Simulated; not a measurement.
# CrRu: magnetism under pressure and tension, part 4 of 4

At what volume does CrRu lose its moments? The runs shown use PAW.

DFT LDA; a Materials Project cell. Earlier steps stand in the parts before.

## Step 20: Volume scaled by 1.12, PAW

Contents of input.yaml:

```yaml
crystal:
  lattice:
    - [2.7662987625, 0.0, 0.0]
    - [-1.3831493812, 2.3956850028, 0.0]
    - [0.0, 0.0, 4.3804025633]
  atoms:
    - { symbol: Cr, position: [0.6666666667, 0.3333333333, 0.0], spin: 3.0 }
    - { symbol: Ru, position: [0.3333333333, 0.6666666667, 0.5], spin: 1.5 }
magnetization:
  spin_polarized: true
kpoints:
  mp_grid: { grid: [12, 12, 7] }
scf:
  occupations: { method: fermi_dirac, width: 0.1 }
  lower_state_search: "off"
hamiltonian:
  xc: lda
  pseudopotentials: { kind: paw }
output:
  forces: true
  stress: true
  eigenvalues: true
  populations: true
  write_density: true
  write_potential: true
  elf: true
  volumetric_format: npy
```

On the command line:

```bash
dft run input.yaml --threads 1 --pin off --max-ram 3072MiB --backend cpu --events-out ev --progress --plain --runs-dir out
```

Output, cut to the lines that bear on the results:

```text
[...]
Pseudopotentials: kind: paw
Pseudopotential: Cr, paw, valence charge 14, recommended cutoff 420 eV (normal)
Pseudopotential: Ru, paw, valence charge 16, recommended cutoff 420 eV (normal)
Functional definition: SPW92
[...]
Crystal: 2 atoms, lattice volume = 29.030 Å³
Basis set: ecut = 420 eV, 579 PW (Γ)
Bands: 22, of which v1, the nominal top of the filled ones, is band 15 counted from 1 (14 counted from 0)
Symmetry: 12 space group operations
Space group: P-6m2 (ITA 187), of the structure as read, at distance tolerance 3.1e-5 Å
[...]
WARN: the starting moments were not kept: the SCF closed with an absolute magnetisation of 3.9e-6 μB, where they sum to 4.5 μB in size (2 sites). That is at most 0.1 of that sum. Measured as dr2_m measures the in/out step, that magnetisation stands 4.7e-12 eV from none, at or under the [...]
--- Forces (eV/Å), atoms counted from 1 ---
  atom   1  Cr     0.00000000    -0.00000000     0.00000000
  atom   2  Ru     0.00000000    -0.00000000     0.00000000
[...]
--- Stress (GPa, compression-positive) ---
      -36.652595       0.000000       0.000000
        0.000000     -36.652595       0.000000
        0.000000       0.000000     -39.639808
  P = ⅓ Tr σ = -37.6483 GPa (-376.483 kbar)
--- Band table (eV; the first three rows and the last of 152) ---
[... band rows left out ...]
[...]
--- Löwdin populations: 2 sites ---
  site symbol       q [e]    m [muB]
     0     Cr     13.8448    -0.0000
     1     Ru     15.9848    -0.0000
  spilling = 0.005681 (of n_electrons = 30.000000)
```

Run time: 32 s. Hardware: 1 thread of Arm Neoverse V1, shared host; peak memory 0.37 GiB.

Read from it: total moment 0.00 μB; site moments Cr1 0.00, Ru2 0.00 μB; pressure -37.65 GPa; no gap.

Density in a lattice plane of the grid's cell (edges 2.77 and 4.38 Å, at 0.333 of the third edge), which holds Cr.

Ten even steps from ' ' (0.22 e/Å³) to '@' (20.37 e/Å³):
```
              ..::++####**--..  
                ..::------..    
                    ....        
                                
                                
                                
                                
                                
                                
                                
                                
                                
                                
                                
                                
                                
                    ....        
                ..::------..    
              ..::++####**--..  
              ..--**@@@@##==::  
```
Columns run along the first of these edges and rows up along the second, over one cell in 16 and 20 even steps from the bottom left corner. Atoms in the plane (fractional): Cr at (0.67, 0.00).

ELF in the same plane.

Ten even steps from '0' (0.15) to '9' (0.94):
```
0011001478999752
0012100246787530
0122100013443200
1222210000000000
1111111100000011
1111111222111221
1111111122222211
1222211112222111
1233321111221111
2333321111121111
1233321111221111
1222211112222111
1111111122222211
1111111222111221
1111111100000011
1222210000000000
0122100013443200
0012100246787530
0011001478999752
0011001589999862
```
Columns run along the first of these edges and rows up along the second, over one cell in 16 and 20 even steps from the bottom left corner. Atoms in the plane (fractional): Cr at (0.67, 0.00).

Both are smooth fields of the valence electrons: close to the nuclei they are not physical.

## Step 21: Volume scaled by 1.12, no spin polarisation, PAW

Contents of input.yaml:

```yaml
crystal:
  lattice:
    - [2.7662987625, 0.0, 0.0]
    - [-1.3831493812, 2.3956850028, 0.0]
    - [0.0, 0.0, 4.3804025633]
  atoms:
    - { symbol: Cr, position: [0.6666666667, 0.3333333333, 0.0] }
    - { symbol: Ru, position: [0.3333333333, 0.6666666667, 0.5] }
kpoints:
  mp_grid: { grid: [12, 12, 7] }
scf:
  occupations: { method: fermi_dirac, width: 0.1 }
  lower_state_search: "off"
hamiltonian:
  xc: lda
  pseudopotentials: { kind: paw }
output:
  forces: true
  stress: true
  eigenvalues: true
```

On the command line:

```bash
dft run input.yaml --threads 1 --pin off --max-ram 3072MiB --backend cpu --events-out ev --progress --plain --runs-dir out
```

Output, cut to the lines that bear on the results:

```text
[...]
[... 4 set-up lines as earlier in the session ...]
[...]
Crystal: 2 atoms, lattice volume = 29.030 Å³
Basis set: ecut = 420 eV, 579 PW (Γ)
Bands: 19, of which v1, the nominal top of the filled ones, is band 15 counted from 1 (14 counted from 0)
[...]
--- Stress (GPa, compression-positive) ---
      -36.652434       0.000000       0.000000
        0.000000     -36.652434       0.000000
        0.000000       0.000000     -39.639609
  P = ⅓ Tr σ = -37.6482 GPa (-376.482 kbar)
--- Band table (eV; the first three rows and the last of 76) ---
  k-point 0: bands = ["-54.7376", "-53.2097", "-25.1755", "-24.6912", "-24.6912", "-24.4648", "-24.4508", "-24.4508", "10.5781", "13.1153", "15.9181", "15.9181", "16.8988", "17.3992", "17.3992", "17.5657", "17.5657", "18.8297", "19.2568"]
[...]
```

Wall time 4.2 s (1 thread of Arm Neoverse V1, shared host); peak memory 0.33 GiB.

In short: pressure -37.65 GPa; no gap.

## Step 22: Volume scaled by 1.12, start moments a quarter as large, PAW

input.yaml, as its differences from that of step 21:

```diff
@@ -6,4 +6,6 @@
   atoms:
-    - { symbol: Cr, position: [0.6666666667, 0.3333333333, 0.0] }
-    - { symbol: Ru, position: [0.3333333333, 0.6666666667, 0.5] }
+    - { symbol: Cr, position: [0.6666666667, 0.3333333333, 0.0], spin: 0.75 }
+    - { symbol: Ru, position: [0.3333333333, 0.6666666667, 0.5], spin: 0.375 }
+magnetization:
+  spin_polarized: true
 kpoints:
```

On the command line:

```bash
dft run input.yaml --threads 1 --pin off --max-ram 3072MiB --backend cpu --events-out ev --progress --plain --runs-dir out
```

Output, cut to the lines that bear on the results:

```text
[...]
[... 4 set-up lines as earlier in the session ...]
[...]
Crystal: 2 atoms, lattice volume = 29.030 Å³
Basis set: ecut = 420 eV, 579 PW (Γ)
Bands: 20, of which v1, the nominal top of the filled ones, is band 15 counted from 1 (14 counted from 0)
[... 2 set-up lines as earlier in the session ...]
[...]
WARN: the starting moments were not kept: the SCF closed with an absolute magnetisation of 7.5e-6 μB, where they sum to 1.125 μB in size (2 sites). That is at most 0.1 of that sum. Measured as dr2_m measures the in/out step, that magnetisation stands 3.8e-11 eV from none, at or under the [...]
Free energy (F): -9080.483089 eV
[...]
E sigma→0 (E₀):  -9080.433417 eV
Entropy (-TS):   -0.099344 eV (-49.672 meV/atom)
Fermi energy:    17.664180 eV
[...]
--- Forces (eV/Å), atoms counted from 1 ---
  atom   1  Cr     0.00000000    -0.00000000     0.00000000
  atom   2  Ru     0.00000000    -0.00000000     0.00000000
[...]
--- Stress (GPa, compression-positive) ---
      -36.652598       0.000000       0.000000
        0.000000     -36.652598       0.000000
        0.000000       0.000000     -39.639834
  P = ⅓ Tr σ = -37.6483 GPa (-376.483 kbar)
--- Band table (eV; the first three rows and the last of 152) ---
[... band rows left out ...]
[...]
```

It took 23 s on 1 thread of Arm Neoverse V1, shared host; peak memory 0.36 GiB.

In short: total moment 0.00 μB; site moments Cr1 0.00, Ru2 0.00 μB; pressure -37.65 GPa; no gap.

## Step 23: Volume scaled by 1.2, PAW

Contents of input.yaml:

```yaml
crystal:
  lattice:
    - [2.8306542359, 0.0, 0.0]
    - [-1.415327118, 2.4514184776, 0.0]
    - [0.0, 0.0, 4.482308722]
  atoms:
    - { symbol: Cr, position: [0.6666666667, 0.3333333333, 0.0], spin: 3.0 }
    - { symbol: Ru, position: [0.3333333333, 0.6666666667, 0.5], spin: 1.5 }
magnetization:
  spin_polarized: true
kpoints:
  mp_grid: { grid: [12, 12, 7] }
scf:
  occupations: { method: fermi_dirac, width: 0.1 }
  lower_state_search: "off"
hamiltonian:
  xc: lda
  pseudopotentials: { kind: paw }
output:
  forces: true
  stress: true
  eigenvalues: true
  populations: true
```

On the command line:

```bash
dft run input.yaml --threads 1 --pin off --max-ram 3072MiB --backend cpu --events-out ev --progress --plain --runs-dir out
```

Output, cut to the lines that bear on the results:

```text
[...]
[... 4 set-up lines as earlier in the session ...]
[...]
Crystal: 2 atoms, lattice volume = 31.103 Å³
Basis set: ecut = 420 eV, 603 PW (Γ)
Bands: 22, of which v1, the nominal top of the filled ones, is band 15 counted from 1 (14 counted from 0)
[... 2 set-up lines as earlier in the session ...]
[...]
WARN: the starting moments were not kept: the SCF closed with an absolute magnetisation of 2.8e-5 μB, where they sum to 4.5 μB in size (2 sites). That is at most 0.1 of that sum. Measured as dr2_m measures the in/out step, that magnetisation stands 4.2e-10 eV from none, at or under the [...]
--- Forces (eV/Å), atoms counted from 1 ---
  atom   1  Cr     0.00000000     0.00000000     0.00000000
  atom   2  Ru    -0.00000000     0.00000000     0.00000000
[...]
--- Stress (GPa, compression-positive) ---
      -43.625756      -0.000000       0.000000
       -0.000000     -43.625756       0.000000
        0.000000       0.000000     -46.748007
  P = ⅓ Tr σ = -44.6665 GPa (-446.665 kbar)
--- Band table (eV; the first three rows and the last of 152) ---
[... band rows left out ...]
[...]
--- Löwdin populations: 2 sites ---
  site symbol       q [e]    m [muB]
     0     Cr     13.8343    -0.0000
     1     Ru     15.9905     0.0000
  spilling = 0.005839 (of n_electrons = 30.000000)
```

Run time: 32 s. Hardware: 1 thread of Arm Neoverse V1, shared host; peak memory 0.38 GiB.

In short: total moment 0.00 μB; site moments Cr1 0.00, Ru2 0.00 μB; pressure -44.67 GPa; no gap.

## Step 24: Volume scaled by 1.2, no spin polarisation, PAW

Contents of input.yaml:

```yaml
crystal:
  lattice:
    - [2.8306542359, 0.0, 0.0]
    - [-1.415327118, 2.4514184776, 0.0]
    - [0.0, 0.0, 4.482308722]
  atoms:
    - { symbol: Cr, position: [0.6666666667, 0.3333333333, 0.0] }
    - { symbol: Ru, position: [0.3333333333, 0.6666666667, 0.5] }
kpoints:
  mp_grid: { grid: [12, 12, 7] }
scf:
  occupations: { method: fermi_dirac, width: 0.1 }
  lower_state_search: "off"
hamiltonian:
  xc: lda
  pseudopotentials: { kind: paw }
output:
  forces: true
  stress: true
  eigenvalues: true
```

On the command line:

```bash
dft run input.yaml --threads 1 --pin off --max-ram 3072MiB --backend cpu --events-out ev --progress --plain --runs-dir out
```

Output, cut to the lines that bear on the results:

```text
[...]
[... 4 set-up lines as earlier in the session ...]
[...]
Crystal: 2 atoms, lattice volume = 31.103 Å³
Basis set: ecut = 420 eV, 603 PW (Γ)
Bands: 19, of which v1, the nominal top of the filled ones, is band 15 counted from 1 (14 counted from 0)
[...]
--- Stress (GPa, compression-positive) ---
      -43.625565      -0.000000       0.000000
       -0.000000     -43.625565       0.000000
        0.000000       0.000000     -46.747905
  P = ⅓ Tr σ = -44.6663 GPa (-446.663 kbar)
--- Band table (eV; the first three rows and the last of 76) ---
  k-point 0: bands = ["-56.1535", "-54.7377", "-26.5959", "-26.2452", "-26.2452", "-25.9613", "-25.9293", "-25.9293", "9.4132", "11.9948", "14.5975", "14.5975", "15.4864", "15.9322", "15.9322", "16.0917", "16.0917", "17.2813", "17.6159"]
[...]
```

It took 4.2 s on 1 thread of Arm Neoverse V1, shared host; peak memory 0.33 GiB.

Result: pressure -44.67 GPa; no gap.

## Step 25: All runs together

```
method  volume ×          start  largest site moment (μB)  total moment (μB)  pressure (GPa)  gain by magnetism (meV/atom)
   PAW       0.7        no spin                         –                  –           178.1                             –
   PAW       0.7        moments                      0.00               0.00           178.1                           0.0
   PAW       0.7  small moments                      0.00               0.00           178.1                           0.0
   PAW      0.76        no spin                         –                  –           107.9                             –
   PAW      0.76        moments                      0.00               0.00           107.9                           0.0
   PAW      0.76  small moments                      0.00               0.00           107.9                           0.0
   PAW      0.82        no spin                         –                  –            58.9                             –
   PAW      0.82        moments                      0.00               0.00            58.9                           0.0
   PAW      0.82  small moments                      0.00               0.00            58.9                           0.0
   PAW      0.88        no spin                         –                  –            24.3                             –
   PAW      0.88        moments                      0.00               0.00            24.3                           0.0
   PAW      0.94        no spin                         –                  –             0.0                             –
   PAW      0.94        moments                      0.00               0.00             0.0                           0.0
   PAW      0.94  small moments                      0.00               0.00             0.0                           0.0
   PAW         1        no spin                         –                  –           -17.3                             –
   PAW         1        moments                      0.00               0.00           -17.3                           0.0
   PAW      1.06        no spin                         –                  –           -29.3                             –
   PAW      1.06        moments                      0.00               0.00           -29.3                           0.0
   PAW      1.12        no spin                         –                  –           -37.6                             –
   PAW      1.12        moments                      0.00               0.00           -37.6                           0.0
   PAW      1.12  small moments                      0.00               0.00           -37.6                           0.0
   PAW       1.2        no spin                         –                  –           -44.7                             –
   PAW       1.2        moments                      0.00               0.00           -44.7                           0.0
```

## Step 26: Outcome

This closing draws on all 4 parts.

```
                 quantity    value
total moment at 0.7 (PAW)  0.00 μB
  total moment at 1 (PAW)  0.00 μB
total moment at 1.2 (PAW)  0.00 μB
```

By PAW the cell keeps no net moment at any of these volumes.
